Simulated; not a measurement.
# AgCl: a listed cell, distorted in several ways, part 2 of 2

A set of self-consistent runs on AgCl under moves of single atoms, random distortions, further strains and shifts, distortions that keep the symmetry, other functionals, to map its energy surface near the listed cell.

DFT PBEsol, scalar-relativistic, plane waves, PAW.

## 7. A random distortion, cell strained

What differs from the listed cell: strain xx, yy, zz, yz, xz, xy = +5.4, +1.8, +4.2, +0.8, +0.1, +0.2 %; atoms moved by 0.06 Å root mean square, at most 0.06 Å.

Input file input.yaml:

```yaml
crystal:
  lattice:
    - [0.0076816255, 2.843976251, 2.9101713415]
    - [2.92511862, 0.0267054345, 2.8911475325]
    - [2.9270875565, 2.8269213785, 0.024736498]
  atoms:
    - { symbol: Ag, position: [0.5155184537, 0.4932225087, 0.4871680219] }
    - { symbol: Cl, position: [-0.0155184537, 0.0067774913, 0.0128319781] }
basis:
  ecutwfc: 420
kpoints:
  mp_grid: { grid: [8, 8, 8] }
hamiltonian:
  xc: pbesol
scf:
  occupations: { method: gaussian, width: 0.02 }
output:
  forces: true
  stress: true
  eigenvalues: true
```

Started as:

```sh
$ dft run input.yaml --threads 1 --pin off --max-ram 1331MiB --backend cpu --events-out ev --progress --plain --runs-dir out
```

Standard output, cut to the lines that bear on the results:

```text
Warning: RAYON_NUM_THREADS=1 ignored (pool sized by the plan → 1); use --threads N
[...]
Pseudopotentials: kind: paw
Pseudopotential: Ag, paw, valence charge 19, recommended cutoff 420 eV (normal), Ag.paw
Pseudopotential: Cl, paw, valence charge 7, recommended cutoff 420 eV (normal), Cl.paw
Functional definition: PBEsol
[...]
Crystal: 2 atoms, lattice volume = 47.636 Å³
Basis set: ecut = 420 eV, 925 PW (Γ), exchange–correlation on 60×60×60 points (8 copies of the dense FFT grid, shifted against one another)
Bands: 17, of which v1, the nominal top of the filled ones, is band 13 counted from 1 (12 counted from 0)
Symmetry: 1 space group operations
Space group: P1 (ITA 1), of the structure as read, at distance tolerance 3.6e-5 Å
k-points: 260 of 512 (time reversal used)
[...]
SCF iter   1: F=—  HF=-8583.652787 eV  |F-HF|=—  |Δ(HF+E_count)|=         —  Δρ=6.46e-3  dr2=2.39e-2  ethr=1.77e-3  ⟨swp⟩=5.1  Hψ=21312  notcnv=0
[...]
SCF iter   6: F=-8583.645822 eV  HF=-8583.645822 eV  |F-HF|=3.34e-9  |Δ(HF+E_count)|=   3.14e-8  Δρ=5.36e-6  dr2=5.94e-9  ethr=3.85e-10  ⟨swp⟩=5.7  Hψ=19165  notcnv=0
[...]
SCF converged after 6 iterations
Free energy (F): -8583.645822 eV
[...]
E sigma→0 (E₀):  -8583.645822 eV
Fermi energy:    6.670246 eV
[...]
--- Forces (eV/Å), atoms counted from 1 ---
  atom   1  Ag    -0.01632623    -0.00378748     0.00408416
  atom   2  Cl     0.01634754     0.00378359    -0.00409470
[...]
--- Stress (GPa, compression-positive) ---
       -5.534500      -0.023287      -0.007781
       -0.023287      -6.098845      -0.141487
       -0.007781      -0.141487      -5.806621
  P = ⅓ Tr σ = -5.8133 GPa (-58.133 kbar)
--- Band table (eV; the first three rows and the last of 260) ---
  k-point 0: bands = ["-83.1148", "-46.6731", "-46.6725", "-46.6703", "-8.2272", "3.9028", "3.9735", "4.0207", "4.1270", "4.1851", "4.4395", "4.5365", "4.6608", "7.0323", "16.7155", "16.7770", "16.9244"]
[...]
```

Run time: 31 s. Hardware: 1 thread of an x86-64 CPU, shared host; peak memory 0.52 GiB.

## 8. Changed: symmetry.detect false, xc_grid 2, occupations.method methfessel_paxton, occupations.width 0.2

Edit input.yaml of step 7 so:

```diff
@@ -8,4 +8,6 @@
     - { symbol: Cl, position: [-0.0155184537, 0.0067774913, 0.0128319781] }
+  symmetry: { detect: false }
 basis:
   ecutwfc: 420
+  xc_grid: 2
 kpoints:
@@ -15,6 +17,6 @@
 scf:
-  occupations: { method: gaussian, width: 0.02 }
+  occupations: { method: methfessel_paxton, width: 0.2 }
 output:
   forces: true
+  eigenvalues: true
   stress: true
-  eigenvalues: true
```

Started as:

```sh
$ dft run input.yaml --threads 1 --pin off --max-ram 1331MiB --backend cpu --events-out ev --progress --plain --runs-dir out
```

Standard output, cut to the lines that bear on the results:

```text
Warning: RAYON_NUM_THREADS=1 ignored (pool sized by the plan → 1); use --threads N
[...]
[... 4 set-up lines as earlier in the session ...]
[...]
Crystal: 2 atoms, lattice volume = 47.636 Å³
Basis set: ecut = 420 eV, 925 PW (Γ), exchange–correlation on 60×60×60 points (8 copies of the dense FFT grid, shifted against one another)
Bands: 17, of which v1, the nominal top of the filled ones, is band 13 counted from 1 (12 counted from 0)
[... 1 set-up line as earlier in the session ...]
k-points: 260 of 512 (time reversal used)
[...]
SCF iter   1: F=—  HF=-8583.651706 eV  |F-HF|=—  |Δ(HF+E_count)|=         —  Δρ=6.47e-3  dr2=2.40e-2  ethr=1.77e-3  ⟨swp⟩=4.2  Hψ=19545  notcnv=0
[...]
Free energy (F): -8583.645806 eV
[...]
E sigma→0 (E₀):  -8583.645834 eV
Entropy (-TS):   0.000111 eV (0.056 meV/atom)
Fermi energy:    6.752010 eV
Step filling:    the computed levels leave a gap of 0.7239 eV = 3.6 smearing widths at the electron count; against every level under it full and every level over it empty, smearing changes F+E_penalty+E_count by +0.016 meV and its σ→0 estimate by -0.012 meV
[...]
--- Forces (eV/Å), atoms counted from 1 ---
  atom   1  Ag    -0.01636772    -0.00378222     0.00410140
  atom   2  Cl     0.01638117     0.00378000    -0.00410792
[...]
--- Stress (GPa, compression-positive) ---
       -5.534858      -0.023307      -0.007793
       -0.023307      -6.097928      -0.141547
       -0.007793      -0.141547      -5.806198
  P = ⅓ Tr σ = -5.8130 GPa (-58.130 kbar)
--- Band table (eV; the first three rows and the last of 260) ---
  k-point 0: bands = ["-83.1146", "-46.6730", "-46.6723", "-46.6702", "-8.2271", "3.9029", "3.9736", "4.0208", "4.1271", "4.1853", "4.4396", "4.5366", "4.6609", "7.0323", "16.7156", "16.7771", "16.9244"]
[...]
```

Wall time 28 s (1 thread of an x86-64 CPU, shared host); peak memory 0.51 GiB.

| run | ending | energy change | pressure (GPa) | gap (eV) | force (eV/Å) | cycles | time |
| --- | --- | --- | --- | --- | --- | --- | --- |
| step 7 | converged | 0 | -5.8 | 0.72 | 0.02 | 6 | 31 s |
| variant | converged | 0.0 meV/atom (σ→0) | -5.8 | 0.72 | 0.02 | 6 | 28 s |

Changing the use of symmetry and smearing hardly moves the energy: 0.0 meV/atom.

## 9. Functional and cell changed: LDA

Against the listed cell: strain xx, yy, zz, yz, xz, xy = +2.8, +2.8, +2.8, +0.0, +0.0, +0.0 %.

Input file input.yaml:

```yaml
crystal:
  lattice:
    - [0.0, 2.8516578765, 2.8516578765]
    - [2.8516578765, 0.0, 2.8516578765]
    - [2.8516578765, 2.8516578765, 0.0]
  atoms:
    - { symbol: Ag, position: [0.5, 0.5, 0.5] }
    - { symbol: Cl, position: [0.0, 0.0, 0.0] }
basis:
  ecutwfc: 420
kpoints:
  mp_grid: { grid: [8, 8, 8] }
hamiltonian:
  xc: lda
scf:
  occupations: { method: gaussian, width: 0.02 }
output:
  forces: true
  stress: true
  eigenvalues: true
```

Started as:

```sh
$ dft run input.yaml --threads 1 --pin off --max-ram 1331MiB --backend cpu --events-out ev --progress --plain --runs-dir out
```

Standard output, cut to the lines that bear on the results:

```text
Warning: RAYON_NUM_THREADS=1 ignored (pool sized by the plan → 1); use --threads N
[...]
[... 3 set-up lines as earlier in the session ...]
Functional definition: SPW92
[...]
Crystal: 2 atoms, lattice volume = 46.379 Å³
Basis set: ecut = 420 eV, 893 PW (Γ)
Bands: 17, of which v1, the nominal top of the filled ones, is band 13 counted from 1 (12 counted from 0)
Symmetry: 48 space group operations
Space group: Fm-3m (ITA 225), of the structure as read, at distance tolerance 3.6e-5 Å
k-points: 29 of 512
[...]
SCF iter   1: F=—  HF=-8502.700626 eV  |F-HF|=—  |Δ(HF+E_count)|=         —  Δρ=1.08e-2  dr2=5.32e-2  ethr=1.77e-3  ⟨swp⟩=5.1  Hψ=2337  notcnv=0
[...]
SCF iter   7: F=-8502.683558 eV  HF=-8502.683558 eV  |F-HF|=1.84e-10  |Δ(HF+E_count)|=  5.31e-10  Δρ=8.87e-7  dr2=1.92e-10  ethr=4.56e-11  ⟨swp⟩=1.0  Hψ=1481  notcnv=0
[...]
SCF converged after 7 iterations
Free energy (F): -8502.683558 eV
[...]
E sigma→0 (E₀):  -8502.683558 eV
Fermi energy:    6.752332 eV
[...]
--- Forces (eV/Å), atoms counted from 1 ---
  atom   1  Ag     0.00000000    -0.00000000    -0.00000000
  atom   2  Cl    -0.00000000     0.00000000     0.00000000
[...]
--- Stress (GPa, compression-positive) ---
       -8.020238      -0.000000       0.000000
        0.000000      -8.020238      -0.000000
        0.000000       0.000000      -8.020238
  P = ⅓ Tr σ = -8.0202 GPa (-80.202 kbar)
--- Band table (eV; the first three rows and the last of 29) ---
  k-point 0: bands = ["-82.9354", "-46.5276", "-46.5276", "-46.5276", "-8.1145", "4.2288", "4.2288", "4.2288", "4.2612", "4.2612", "4.4578", "4.4578", "4.4578", "7.0726", "17.0307", "17.0307", "17.0307"]
[...]
```

It took 2.9 s on 1 thread of an x86-64 CPU, shared host; peak memory 0.32 GiB.

## 10. A distortion that keeps the symmetry

The change: strain xx, yy, zz, yz, xz, xy = +2.2, +2.2, +2.2, +0.0, +0.0, +0.0 %.

Edit input.yaml of step 9 so:

```diff
@@ -2,5 +2,5 @@
   lattice:
-    - [0.0, 2.8516578765, 2.8516578765]
-    - [2.8516578765, 0.0, 2.8516578765]
-    - [2.8516578765, 2.8516578765, 0.0]
+    - [0.0, 2.832994577, 2.832994577]
+    - [2.832994577, 0.0, 2.832994577]
+    - [2.832994577, 2.832994577, 0.0]
   atoms:
@@ -13,3 +13,3 @@
 hamiltonian:
-  xc: lda
+  xc: pbesol
 scf:
```

Started as:

```sh
$ dft run input.yaml --threads 1 --pin off --max-ram 1331MiB --backend cpu --events-out ev --progress --plain --runs-dir out
```

Standard output, cut to the lines that bear on the results:

```text
Warning: RAYON_NUM_THREADS=1 ignored (pool sized by the plan → 1); use --threads N
[...]
[... 4 set-up lines as earlier in the session ...]
[...]
Crystal: 2 atoms, lattice volume = 45.474 Å³
Basis set: ecut = 420 eV, 893 PW (Γ), exchange–correlation on 54×54×54 points (8 copies of the dense FFT grid, shifted against one another)
Bands: 17, of which v1, the nominal top of the filled ones, is band 13 counted from 1 (12 counted from 0)
[... 2 set-up lines as earlier in the session ...]
k-points: 29 of 512
[...]
SCF iter   1: F=—  HF=-8583.725054 eV  |F-HF|=—  |Δ(HF+E_count)|=         —  Δρ=6.82e-3  dr2=2.43e-2  ethr=1.77e-3  ⟨swp⟩=5.3  Hψ=2350  notcnv=0
[...]
SCF iter   6: F=-8583.717835 eV  HF=-8583.717835 eV  |F-HF|=3.82e-10  |Δ(HF+E_count)|=   2.10e-8  Δρ=4.28e-6  dr2=5.46e-9  ethr=3.85e-10  ⟨swp⟩=5.5  Hψ=2154  notcnv=0
[...]
SCF converged after 6 iterations
Free energy (F): -8583.717835 eV
[...]
E sigma→0 (E₀):  -8583.717835 eV
Fermi energy:    7.327761 eV
[...]
--- Forces (eV/Å), atoms counted from 1 ---
  atom   1  Ag     0.00000000     0.00000000     0.00000000
  atom   2  Cl    -0.00000000     0.00000000     0.00000000
[...]
--- Stress (GPa, compression-positive) ---
       -4.876283      -0.000000       0.000000
        0.000000      -4.876283      -0.000000
        0.000000      -0.000000      -4.876283
  P = ⅓ Tr σ = -4.8763 GPa (-48.763 kbar)
--- Band table (eV; the first three rows and the last of 29) ---
  k-point 0: bands = ["-82.5163", "-46.0734", "-46.0734", "-46.0734", "-7.7800", "4.7166", "4.7166", "4.7166", "4.7513", "4.7513", "4.8760", "4.8760", "4.8760", "7.7069", "17.5554", "17.5554", "17.5554"]
[...]
```

Run time: 2.8 s. Hardware: 1 thread of an x86-64 CPU, shared host; peak memory 0.32 GiB.

## 11. Results

The summary covers parts 1 to 2.

```
step                                  case  energy (meV/atom)  pressure (GPa)  largest force (eV/Å)  gap on the mesh (eV)
   2                        one atom moved               +0.0            -1.8                  0.28                  0.80
   5        a distortion of lower symmetry              +77.1            -6.3                  0.00                  0.69
   7    a random distortion, cell strained              +57.1            -5.8                  0.02                  0.72
   9      functional and cell changed: LDA                n/a            -8.0                  0.00                  0.64
  10  a distortion that keeps the symmetry              +21.1            -4.9                  0.00                  0.76
```

Energies are counted from step 2, with the smearing taken to zero. Other atoms or functionals have another zero of energy (n/a). 

**Reading.** Among the distorted cells of the listed formula and level the largest force, 0.28 eV/Å, comes in step 2, shared by 2 atoms. The pressure is -1.8 GPa in the smallest cell and -6.3 GPa in the largest; between them shape and moved atoms count too. Among the distorted cells of the listed formula and level the gap runs from 0.69 eV to 0.80 eV.

These are semilocal Kohn-Sham gaps, which aren't the measured quantity. Such gaps usually fall short of the measured ones.
